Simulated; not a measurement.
# BrH₃InNS: single points with varied inputs, part 2 of 2

Gaussian basis; the settings change from run to run.

## 7. B3LYP/def2-TZVP

Options: unrestricted orbitals, coordinates scaled by 0.96.

The input, in.yaml:

```yaml
crystal:
  periodic: [false, false, false]
  atoms:
    - {symbol: N, position_ang: [-0.961223, 1.356161, 0.105507]}
    - {symbol: In, position_ang: [0.119491, -0.214724, -0.162996]}
    - {symbol: S, position_ang: [1.869122, -0.845300, 1.141709]}
    - {symbol: Br, position_ang: [-0.284056, -1.470225, -2.131139]}
    - {symbol: H, position_ang: [-1.072283, 1.662198, 1.018857]}
    - {symbol: H, position_ang: [-1.821930, 1.351681, -0.341586]}
    - {symbol: H, position_ang: [2.150871, -1.839782, 0.369657]}
basis:
  gaussian: {orbitals: def2-TZVP}
magnetization: {spin_polarized: true, initial_magnetization: 0}
hamiltonian: {xc: {name: B3LYP}}
output: {forces: true}
```

Run with:

```bash
$ dft run in.yaml --threads 4 --pin off --events-out ev --progress --plain --max-ram 10444MiB
```

Standard output, shortened:

```text
Functional definition: B3LYP
  name "B3LYP"
  cite "Stephens, Devlin, Chabalowski & Frisch, J. Phys. Chem. 98, 11623 (1994) doi:10.1021/j100096a001"
  cite "Becke, Phys. Rev. A 38, 3098 (1988) doi:10.1103/PhysRevA.38.3098"
  cite "Lee, Yang & Parr, Phys. Rev. B 37, 785 (1988) doi:10.1103/PhysRevB.37.785"
  cite "Vosko, Wilk & Nusair, Can. J. Phys. 58, 1200 (1980) doi:10.1139/p80-159"
[...]
1436 factors; their error is unknown
[...]
mean field -87600.99505038 eV, -3219.2771900145 hartree, gradient 1.1e-5 eV, S^2 0.000000; 0 other end points of the search recorded, 0 dependent functions left out
[...]
reference -87600.99532081 eV, -3219.2771999527 hartree; 41, 41 occupied and 143, 143 virtual orbitals, 1436 factors
Total energy: -87600.99532081 eV, -3219.2771999527 hartree
Atom 0 at    -0.961223     1.356161     0.105507 Å, force     0.584637     0.934258    -0.498175 eV/Å
Atom 1 at     0.119491    -0.214724    -0.162996 Å, force     0.291059    -0.372507     0.075093 eV/Å
Atom 2 at     1.869122    -0.845300     1.141709 Å, force     1.029051     0.697903     1.956094 eV/Å
Atom 3 at    -0.284056    -1.470225    -2.131139 Å, force    -0.330097    -0.966494    -1.529358 eV/Å
Atom 4 at    -1.072283     1.662198     1.018857 Å, force    -0.192649     0.821370     1.910751 eV/Å
Atom 5 at    -1.821930     1.351681    -0.341586 Å, force    -1.810914     0.143423    -1.022333 eV/Å
Atom 6 at     2.150871    -1.839782     0.369657 Å, force     0.428913    -1.257954    -0.892072 eV/Å
Dipole moment:    -0.221401     0.132374     0.285694 e Å
```

It took 6 s on 4 threads of Arm Neoverse V2, shared host; peak memory 0.75 GiB.

Largest force 2.318 eV/Å, dipole 1.85 D, ⟨S²⟩ 0.000.

## 8. wPBEh/def2-mTZVPP

Set apart from the defaults: coordinates scaled by 1.12, relativity set to none, high accuracy.

The input, in.yaml:

```yaml
crystal:
  periodic: [false, false, false]
  atoms:
    - {symbol: N, position_ang: [-1.121427, 1.582188, 0.123091]}
    - {symbol: In, position_ang: [0.139406, -0.250512, -0.190161]}
    - {symbol: S, position_ang: [2.180642, -0.986183, 1.331993]}
    - {symbol: Br, position_ang: [-0.331398, -1.715262, -2.486329]}
    - {symbol: H, position_ang: [-1.250997, 1.939231, 1.188667]}
    - {symbol: H, position_ang: [-2.125585, 1.576961, -0.398516]}
    - {symbol: H, position_ang: [2.509349, -2.146413, 0.431267]}
basis:
  gaussian: {orbitals: def2-mTZVPP}
hamiltonian: {xc: {name: wPBEh}, pseudopotentials: {relativity: none}}
accuracy: high
output: {forces: true}
```

The command is unchanged.

Standard output, shortened:

```text
Functional definition: wPBEh
  name "wPBEh"
  cite "Heyd, Scuseria & Ernzerhof, J. Chem. Phys. 118, 8207 (2003) doi:10.1063/1.1564060"
  cite "Krukau, Vydrov, Izmaylov & Scuseria, J. Chem. Phys. 125, 224106 (2006) doi:10.1063/1.2404663"
  cite "Heyd & Scuseria, J. Chem. Phys. 120, 7274 (2004) doi:10.1063/1.1668634"
  cite "Ernzerhof & Perdew, J. Chem. Phys. 109, 3313 (1998) doi:10.1063/1.476928"
  cite "Perdew, Burke & Ernzerhof, Phys. Rev. Lett. 77, 3865 (1996) doi:10.1103/PhysRevLett.77.3865"
  parent pbe
[...]
2689 factors; integrals over basis functions are off by at most 4.6e-8 eV
132 factors; integrals over basis functions are off by at most 1.5e-9 eV
[...]
mean field -87582.78066223 eV, -3218.6078235960 hartree, gradient 4.6e-8 eV, S^2 0.000000; 0 other end points of the search recorded, 0 dependent functions left out
[...]
reference -87582.78066715 eV, -3218.6078237768 hartree; 41, 41 occupied and 97, 97 virtual orbitals, 2689 factors
Total energy: -87582.78066715 eV, -3218.6078237768 hartree
Atom 0 at    -1.121427     1.582188     0.123091 Å, force    -1.784517    -0.036799     0.949927 eV/Å
Atom 1 at     0.139406    -0.250512    -0.190161 Å, force    -0.446299     0.321319     0.070468 eV/Å
Atom 2 at     2.180642    -0.986183     1.331993 Å, force    -0.789255    -1.587237    -2.702067 eV/Å
Atom 3 at    -0.331398    -1.715262    -2.486329 Å, force     0.327015     0.973592     1.495279 eV/Å
Atom 4 at    -1.250997     1.939231     1.188667 Å, force     0.214834    -1.533518    -3.367900 eV/Å
Atom 5 at    -2.125585     1.576961    -0.398516 Å, force     3.150090    -0.310127     1.936998 eV/Å
Atom 6 at     2.509349    -2.146413     0.431267 Å, force    -0.671867     2.172769     1.617294 eV/Å
Dipole moment:    -0.178290     0.245189     0.418979 e Å
```

Wall time 7.5 s (4 threads of Arm Neoverse V2, shared host); peak memory 0.72 GiB.

Largest force 3.711 eV/Å, dipole 2.48 D.

## 9. B97/ANO-RCC-VTZP

The input, in.yaml:

```yaml
crystal:
  periodic: [false, false, false]
  atoms:
    - {symbol: N, position_ang: [-1.001274, 1.412668, 0.109903]}
    - {symbol: In, position_ang: [0.124469, -0.223671, -0.169787]}
    - {symbol: S, position_ang: [1.947002, -0.880521, 1.189280]}
    - {symbol: Br, position_ang: [-0.295891, -1.531484, -2.219937]}
    - {symbol: H, position_ang: [-1.116962, 1.731456, 1.061310]}
    - {symbol: H, position_ang: [-1.897844, 1.408001, -0.355818]}
    - {symbol: H, position_ang: [2.240490, -1.916440, 0.385060]}
basis:
  gaussian: {orbitals: ANO-RCC-VTZP}
hamiltonian: {xc: {name: B97}}
output: {forces: true}
```

Launched as before.

Standard output, shortened:

```text
Functional definition: B97
  name "B97"
  cite "Becke, J. Chem. Phys. 107, 8554 (1997) doi:10.1063/1.475007"
[...]
      + integral(e_c_pw_opposite_spin*poly(b97_u_opposite, cos0, cos1, cos2))
1949 factors; their error is unknown
[...]
mean field -243348.65513968 eV, -8942.8981287404 hartree, gradient 2.5e-5 eV, S^2 0.000000; 0 other end points of the search recorded, 0 dependent functions left out
[...]
reference -243348.65518371 eV, -8942.8981303586 hartree; 55, 55 occupied and 162, 162 virtual orbitals, 1949 factors
Total energy: -243348.65518371 eV, -8942.8981303586 hartree
Relativity: scalar
Atom 0 at    -1.001274     1.412668     0.109903 Å, force    -0.066011     0.215152    -0.004362 eV/Å
Atom 1 at     0.124469    -0.223671    -0.169787 Å, force    -0.041078    -0.044921    -0.028537 eV/Å
Atom 2 at     1.947002    -0.880521     1.189280 Å, force     0.237009    -0.031639     0.229364 eV/Å
Atom 3 at    -0.295891    -1.531484    -2.219937 Å, force    -0.049667    -0.129215    -0.219332 eV/Å
Atom 4 at    -1.116962     1.731456     1.061310 Å, force    -0.040429     0.033505     0.057316 eV/Å
Atom 5 at    -1.897844     1.408001    -0.355818 Å, force    -0.070818     0.016412    -0.003622 eV/Å
Atom 6 at     2.240490    -1.916440     0.385060 Å, force     0.030993    -0.059293    -0.030827 eV/Å
Dipole moment:    -0.203233     0.154004     0.305588 e Å
```

Wall time 21 s (4 threads of Arm Neoverse V2, shared host); peak memory 1.2 GiB.

Largest force 0.331 eV/Å, dipole 1.91 D.

## 10. wB97/def2-TZVPD

Options: a point charge of 0.50 e beside it, high accuracy.

Changes to in.yaml since step 9:

```diff
@@ -11,4 +11,5 @@
 basis:
-  gaussian: {orbitals: ANO-RCC-VTZP}
-hamiltonian: {xc: {name: B97}}
+  gaussian: {orbitals: def2-TZVPD, point_charges: [{charge: 0.50, position_ang: [4.967, 0.640, -0.436]}]}
+hamiltonian: {xc: {name: wB97}}
+accuracy: high
 output: {forces: true}
```

Same command.

Standard output, shortened:

```text
Functional definition: wB97
  name "wB97"
  cite "Chai & Head-Gordon, J. Chem. Phys. 128, 084106 (2008) doi:10.1063/1.2834918"
  cite "Becke, J. Chem. Phys. 107, 8554 (1997) doi:10.1063/1.475007"
[...]
  # The coefficients of nought are those of the uniform gas.
[...]
      + integral(e_c_pw_opposite_spin*poly(b97_u_opposite, 1, cos1, cos2, cos3, cos4))
3639 factors; integrals over basis functions are off by at most 4.4e-9 eV
1000 factors; integrals over basis functions are off by at most 2.8e-9 eV
[...]
mean field -87603.10873414 eV, -3219.3548664598 hartree, gradient 6.1e-8 eV, S^2 0.000000; 0 other end points of the search recorded, 0 dependent functions left out
[...]
reference -87603.10873216 eV, -3219.3548663871 hartree; 41, 41 occupied and 182, 182 virtual orbitals, 3639 factors
Total energy: -87603.10873216 eV, -3219.3548663871 hartree
Atom 0 at    -1.001274     1.412668     0.109903 Å, force     0.161673    -0.268347     0.074725 eV/Å
Atom 1 at     0.124469    -0.223671    -0.169787 Å, force    -0.249335    -0.001358    -0.205419 eV/Å
Atom 2 at     1.947002    -0.880521     1.189280 Å, force     0.132421    -0.020333    -0.290539 eV/Å
Atom 3 at    -0.295891    -1.531484    -2.219937 Å, force     0.120408     0.140492     0.253914 eV/Å
Atom 4 at    -1.116962     1.731456     1.061310 Å, force    -0.020490     0.072656    -0.012753 eV/Å
Atom 5 at    -1.897844     1.408001    -0.355818 Å, force    -0.006223     0.044551    -0.022831 eV/Å
Atom 6 at     2.240490    -1.916440     0.385060 Å, force    -0.053066     0.072005     0.138140 eV/Å
Dipole moment:    -0.468907     0.070921     0.284583 e Å
```

Wall time 34 s (4 threads of Arm Neoverse V2, shared host); peak memory 1.9 GiB.

Largest force 0.323 eV/Å, dipole 2.66 D.

## 11. All runs side by side

```
                level  charge  multiplicity               geometry  functions  energy (eV)   time
         wPBEh/STO-3G       0             1                relaxed         62  -236190.996  0.8 s
PBE-QIDH/ANO-RCC-VTZP      -1             2                relaxed        217  -243306.900   50 s
       BHLYP/def2-SVP       0             1                relaxed        105   -87580.468  4.8 s
    wB97/ANO-RCC-VTZP       0             1                 scaled        217  -243372.111   20 s
     PBEsol/def2-TZVP      -1             2                relaxed        184   -87506.796  4.8 s
      B3LYP/def2-TZVP       0             1                 scaled        184   -87600.995    6 s
    wPBEh/def2-mTZVPP       0             1                 scaled        138   -87582.781  7.5 s
     B97/ANO-RCC-VTZP       0             1                relaxed        217  -243348.655   21 s
      wB97/def2-TZVPD       0             1  relaxed, point charge        223   -87603.109   34 s
```

## 12. Results

What follows sums up all 2 parts.

| quantity | value |
| --- | --- |
| runs | 9 |
| quickest | wPBEh/STO-3G, 0.8 s |
| slowest | PBE-QIDH/ANO-RCC-VTZP, 50 s |
| spread of total energies, same state and geometry | 155768.2 eV |
| dipole, same state and geometry | 1.90 to 1.91 D |

In words: PBE-QIDH/ANO-RCC-VTZP took 62 times as long as wPBEh/STO-3G. The jobs differ in tasks and options as well as level. The totals spread over 155768 eV; they can't be compared across methods or bases. Some of these runs are scalar-relativistic and others not, which shifts the totals of all-electron atoms past neon by eV; core potentials, where a basis has them, take the core out of the total altogether. At the PBE0-D4/def2-TZVP geometry and in the same state, runs without warnings or point charges leave forces up to 0.33 eV/Å (B97/ANO-RCC-VTZP), against 4.8 eV/Å where the atoms were moved.
